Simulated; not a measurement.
# GeNH (singlet): from Hartree-Fock to the top rungs at scale of all distances = 2.408, cc-pVDZ

How much of the correlation energy of GeNH (singlet) does each wave-function method recover here?

Method: cc-pVDZ, core rule «outside noble gas», up to 15 orbitals frozen; program: unnamed code, Gaussian basis.

Plan: UHF; CCSD(T) on RHF; CCSD(T) on UHF; CISD; CCSDT(Q) on UHF; CASSCF and MRCISD+Q, 2 electrons in 2 orbitals; CASSCF and NEVPT2, 2 electrons in 2 orbitals; CASSCF and MRCISD+Q, 10 electrons in 9 orbitals; CASSCF and NEVPT2, 10 electrons in 9 orbitals.

3 further runs of the same task are left out: 1 for a known fault of the program, 2 that didn't finish.

## (1) What is computed

The geometry derives from a PBE0/def2-TZVP stationary point (not a proven minimum). All distances are scaled together. No spin-orbit coupling is included. The filled d shell of Ge may be among the frozen orbitals whatever the setting's name suggests; the logs give the count.

3 atoms, charge 0, spin multiplicity 1.

Atoms are counted from 1 here; the program's logs count them from 0.

No contacts short enough for the rule that draws bonds.

In the tables R marks a restricted determinant and U an unrestricted one; 'pair' is the active space of 2 electrons in 2 orbitals; 'valence' is the active space of 10 electrons in 9 orbitals; energies count from the table's Hartree-Fock row.

## (2) UHF

in.yaml

```yaml
crystal:
  periodic: [false, false, false]
  atoms:
    - {symbol: Ge, position_ang: [0.000000, 0.000000, 3.444646]}
    - {symbol: N, position_ang: [0.000000, 0.000000, -0.515095]}
    - {symbol: H, position_ang: [0.000000, 0.000000, -2.929551]}
basis:
  gaussian: {orbitals: cc-pVDZ}
magnetization: {spin_polarized: true, initial_magnetization: 0}
hamiltonian: {xc: hf}
output: {orbitals: {seedname: orbitals}}
```

The run is started by

```
dft run in.yaml --threads 1 --pin off --events-out ev --progress --plain --max-ram 8192MiB --backend cpu
```

Standard output:

```text
Functional definition: HF
  name "HF"
  cite "Fock, Z. Phys. 61, 126 (1930) doi:10.1007/BF01340294"
  parent pbe
  exchange = exact_x
  correlation = 0
510 factors; integrals over basis functions are off by at most 1.1e-3 eV
mean field evaluation 1: about -57928.1354 eV, gradient 4.7e1 eV
mean field evaluation 2: about -57928.1446 eV, gradient 4.7e1 eV
mean field evaluation 4: about -57939.7953 eV, gradient 1.9e1 eV
mean field evaluation 8: about -57939.7960 eV, gradient 1.9e1 eV
mean field evaluation 16: about -57952.7432 eV, gradient 4.6e0 eV
mean field evaluation 32: about -57956.3298 eV, gradient 1.5e-3 eV
mean field evaluation 64: about -57963.1916 eV, gradient 3.3e-4 eV
mean field evaluation 96: about -57965.2096 eV, gradient 6.0e-1 eV
mean field evaluation 128: about -57965.2041 eV, gradient 1.1e-2 eV
mean field evaluation 160: about -57961.1889 eV, gradient 1.4e1 eV
mean field evaluation 192: about -57963.3746 eV, gradient 2.8e-1 eV
mean field evaluation 224: about -57868.3417 eV, gradient 8.6e1 eV
mean field evaluation 256: about -57951.7672 eV, gradient 2.3e1 eV
mean field evaluation 288: about -57955.8810 eV, gradient 8.1e0 eV
mean field -57965.21296927 eV, -2130.1822863881 hartree, gradient 8.3e-7 eV, S^2 2.977016; 6 other end points of the search recorded, 0 dependent functions left out
reference -57965.21296927 eV, -2130.1822863881 hartree; 20, 20 occupied and 26, 26 virtual orbitals, 510 factors
Total energy: -57965.21296927 eV, -2130.1822863881 hartree
```

It took 5.5 s on 1 thread of AMD EPYC 7R13, shared host.

From the report: ⟨S²⟩ of the determinant 2.977 (pure singlet: 0.00). The determinant is far from a pure spin state, so its energy mixes those of several spin states (harmless only where they are near-degenerate, as at dissociation).

The unrestricted solution breaks the spin symmetry, so the restricted determinant is unstable here.

## (3) CCSD(T) on RHF

Changes to in.yaml since step 2:

```diff
@@ -8,4 +8,4 @@
   gaussian: {orbitals: cc-pVDZ}
-magnetization: {spin_polarized: true, initial_magnetization: 0}
-hamiltonian: {xc: hf}
-output: {orbitals: {seedname: orbitals}}
+magnetization: {spin_polarized: false}
+correlation: {method: ccsd_t, electrons: outside_noble_gas}
+output: {forces: true}
```

Same command.

Standard output, shortened:

```text
Functional definition: HF
  name "HF"
  cite "Fock, Z. Phys. 61, 126 (1930) doi:10.1007/BF01340294"
  parent pbe
[...]
510 factors; integrals over basis functions are off by at most 1.1e-3 eV
[...]
mean field -57956.32977701 eV, -2129.8558350939 hartree, gradient 2.7e-7 eV, S^2 0.000000; 17 other end points of the search recorded, 0 dependent functions left out; unrestricted orbitals would lower it
[...]
determinant -57956.32977701 eV, -2129.8558350939 hartree, with singles and doubles -57964.57166956 eV, -2130.1587190585 hartree
determinant -57956.31124971 eV, -2129.8551542281 hartree, with singles and doubles -57964.61315292 eV, -2130.1602435438 hartree
determinant -57956.27553178 eV, -2129.8538416183 hartree, with singles and doubles -57964.57758491 eV, -2130.1589364436 hartree
determinant -57950.91925755 eV, -2129.6570021709 hartree, with singles and doubles -57963.39054436 eV, -2130.1153135079 hartree
[...]
reference -57956.31124971 eV, -2129.8551542280 hartree; 5, 5 occupied and 26, 26 virtual orbitals, 510 factors
second order -5.98108916 eV of doubles, -0.00000000 eV of singles
cycle   1  -6.22355456 eV  change    -1.6e0 eV  update   1.5e-1
[...]
cycle  58  -8.58056129 eV  change   -6.3e-7 eV  update   5.2e-7
perturbative correction -0.60841681 eV, -0.0223589054 hartree
WARN: the results are in doubt because among natural orbitals the method converges to other amplitudes
[...]
Total energy: -57965.50022780 eV, -2130.1928429446 hartree
Atom 0 at     0.000000     0.000000     3.444646 Å, force     0.000000    -0.000000    -0.012283 eV/Å
Atom 1 at     0.000000     0.000000    -0.515095 Å, force    -0.000000     0.000000    -0.523847 eV/Å
Atom 2 at     0.000000     0.000000    -2.929551 Å, force    -0.000000    -0.000000     0.536129 eV/Å
Dipole moment:    -0.000000     0.000000     0.008207 e Å
In doubt: among natural orbitals the method converges to other amplitudes
```

Run time: 21 s. Hardware: 1 thread of AMD EPYC 7R13, shared host.

From the report: correlation -9.1890 eV; T1 0.029; largest double amplitude 0.54. The program marks this result as in doubt; its last lines say why.

## (4) CCSD(T) on UHF

Changes to in.yaml since step 3:

```diff
@@ -8,3 +8,3 @@
   gaussian: {orbitals: cc-pVDZ}
-magnetization: {spin_polarized: false}
+magnetization: {spin_polarized: true, initial_magnetization: 0}
 correlation: {method: ccsd_t, electrons: outside_noble_gas}
```

Launched as before.

Standard output, shortened:

```text
Functional definition: HF
  name "HF"
  cite "Fock, Z. Phys. 61, 126 (1930) doi:10.1007/BF01340294"
  parent pbe
[...]
510 factors; integrals over basis functions are off by at most 1.1e-3 eV
[...]
mean field -57965.21296927 eV, -2130.1822863881 hartree, gradient 8.3e-7 eV, S^2 2.977016; 36 other end points of the search recorded, 0 dependent functions left out
determinant -57965.21296927 eV, -2130.1822863881 hartree, with singles and doubles -57969.15810924 eV, -2130.3272676078 hartree
determinant -57965.20402342 eV, -2130.1819576341 hartree, with singles and doubles -57969.15680361 eV, -2130.3272196268 hartree
determinant -57963.61823533 eV, -2130.1236809969 hartree, with singles and doubles -57968.17218749 eV, -2130.2910356520 hartree
determinant -57963.56416220 eV, -2130.1216938461 hartree, with singles and doubles -57968.14801624 eV, -2130.2901473750 hartree
[...]
15 core orbitals not correlated: weight in the atoms' cores, before any rotation towards them, 1.000 or more for the frozen orbitals, at most 0.000 for the correlated occupied ones
reference -57965.21296927 eV, -2130.1822863881 hartree; 5, 5 occupied and 26, 26 virtual orbitals, 510 factors
second order -3.05589761 eV of doubles, -0.00000000 eV of singles
cycle   1  -3.95243970 eV  change   -8.0e-7 eV  update   3.3e-6
[...]
cycle   8  -3.95243585 eV  change    2.9e-9 eV  update   4.8e-9
perturbative correction -0.04545022 eV, -0.0016702646 hartree
[...]
Total energy: -57969.21085533 eV, -2130.3292059911 hartree
Atom 0 at     0.000000     0.000000     3.444646 Å, force    -0.000000    -0.000000    -0.031806 eV/Å
Atom 1 at     0.000000     0.000000    -0.515095 Å, force     0.000000     0.000000    -0.189764 eV/Å
Atom 2 at     0.000000     0.000000    -2.929551 Å, force    -0.000000    -0.000000     0.221570 eV/Å
Dipole moment:     0.000000     0.000000    -0.019055 e Å
```

Run time: 33 s. Hardware: 1 thread of AMD EPYC 7R13, shared host.

From the report: ⟨S²⟩ of the determinant 2.977 (pure singlet: 0.00); correlation -3.9979 eV; T1 0.011; largest double amplitude 0.10. The determinant is far from a pure spin state, so its energy mixes those of several spin states (harmless only where they are near-degenerate, as at dissociation).

## (5) CISD

Changes to in.yaml since step 4:

```diff
@@ -8,4 +8,2 @@
   gaussian: {orbitals: cc-pVDZ}
-magnetization: {spin_polarized: true, initial_magnetization: 0}
-correlation: {method: ccsd_t, electrons: outside_noble_gas}
-output: {forces: true}
+correlation: {active_space: {ras: {orbitals: [5, 0, 26], electrons: 10, max_holes: 2, max_particles: 2}, fixed_orbitals: true}}
```

Launched as before.

Standard output, shortened:

```text
Functional definition: HF
  name "HF"
  cite "Fock, Z. Phys. 61, 126 (1930) doi:10.1007/BF01340294"
  parent pbe
[...]
510 factors; integrals over basis functions are off by at most 1.1e-3 eV
[...]
mean field -57956.32977701 eV, -2129.8558350939 hartree, gradient 2.7e-7 eV, S^2 0.000000; 17 other end points of the search recorded, 0 dependent functions left out
reference -57956.32977701 eV, -2129.8558350939 hartree; 20, 20 occupied and 26, 26 virtual orbitals, 510 factors
state -57963.25743118 eV, -2130.1104216887 hartree
Total energy: -57963.25743118 eV, -2130.1104216887 hartree
```

Run time: 4.6 s. Hardware: 1 thread of AMD EPYC 7R13, shared host.

From the report: 6,695 determinants.

## (6) CCSDT(Q) on UHF

Changes to in.yaml since step 5:

```diff
@@ -8,2 +8,3 @@
   gaussian: {orbitals: cc-pVDZ}
-correlation: {active_space: {ras: {orbitals: [5, 0, 26], electrons: 10, max_holes: 2, max_particles: 2}, fixed_orbitals: true}}
+magnetization: {spin_polarized: true, initial_magnetization: 0}
+correlation: {method: ccsdt_q, electrons: outside_noble_gas}
```

Same command.

Standard output, shortened:

```text
Functional definition: HF
  name "HF"
  cite "Fock, Z. Phys. 61, 126 (1930) doi:10.1007/BF01340294"
  parent pbe
[...]
803 factors; integrals over basis functions are off by at most 2.3e-7 eV
[...]
mean field -57965.21298881 eV, -2130.1822871063 hartree, gradient 8.5e-7 eV, S^2 2.977016; 39 other end points of the search recorded, 0 dependent functions left out
determinant -57965.21298881 eV, -2130.1822871063 hartree, with singles and doubles -57969.15812471 eV, -2130.3272681765 hartree
determinant -57965.20404077 eV, -2130.1819582718 hartree, with singles and doubles -57969.15681594 eV, -2130.3272200802 hartree
determinant -57963.61829787 eV, -2130.1236832950 hartree, with singles and doubles -57968.17224830 eV, -2130.2910378868 hartree
determinant -57963.56423190 eV, -2130.1216964074 hartree, with singles and doubles -57968.14807962 eV, -2130.2901497039 hartree
[...]
determinant -57965.21298881 eV, -2130.1822871063 hartree, with singles and doubles -57969.16542182 eV, -2130.3275363402 hartree
determinant -57965.20404077 eV, -2130.1819582718 hartree, with singles and doubles -57969.16377574 eV, -2130.3274758480 hartree
determinant -57951.20810780 eV, -2129.6676172221 hartree, with singles and doubles -57961.27926685 eV, -2130.0377254905 hartree
15 core orbitals not correlated: weight in the atoms' cores, before any rotation towards them, 1.000 or more for the frozen orbitals, at most 0.000 for the correlated occupied ones
reference -57965.21298881 eV, -2130.1822871063 hartree; 5, 5 occupied and 26, 26 virtual orbitals, 803 factors
second order -3.05589611 eV of doubles, -0.00000000 eV of singles
cycle   1  -3.70589937 eV  change   -6.5e-1 eV  update   6.0e-2
[...]
cycle  46  -4.05184738 eV  change    4.7e-7 eV  update   1.0e-6
perturbative correction -0.00476441 eV, -0.0001750890 hartree
Total energy: -57969.26960060 eV, -2130.3313648400 hartree
```

It took 75 s on 1 thread of AMD EPYC 7R13, shared host.

From the report: ⟨S²⟩ of the determinant 2.977 (pure singlet: 0.00); correlation -4.0566 eV; T1 0.026; largest double amplitude 0.31. The determinant is far from a pure spin state, so its energy mixes those of several spin states (harmless only where they are near-degenerate, as at dissociation).

(Continued in part 2 of 2.)
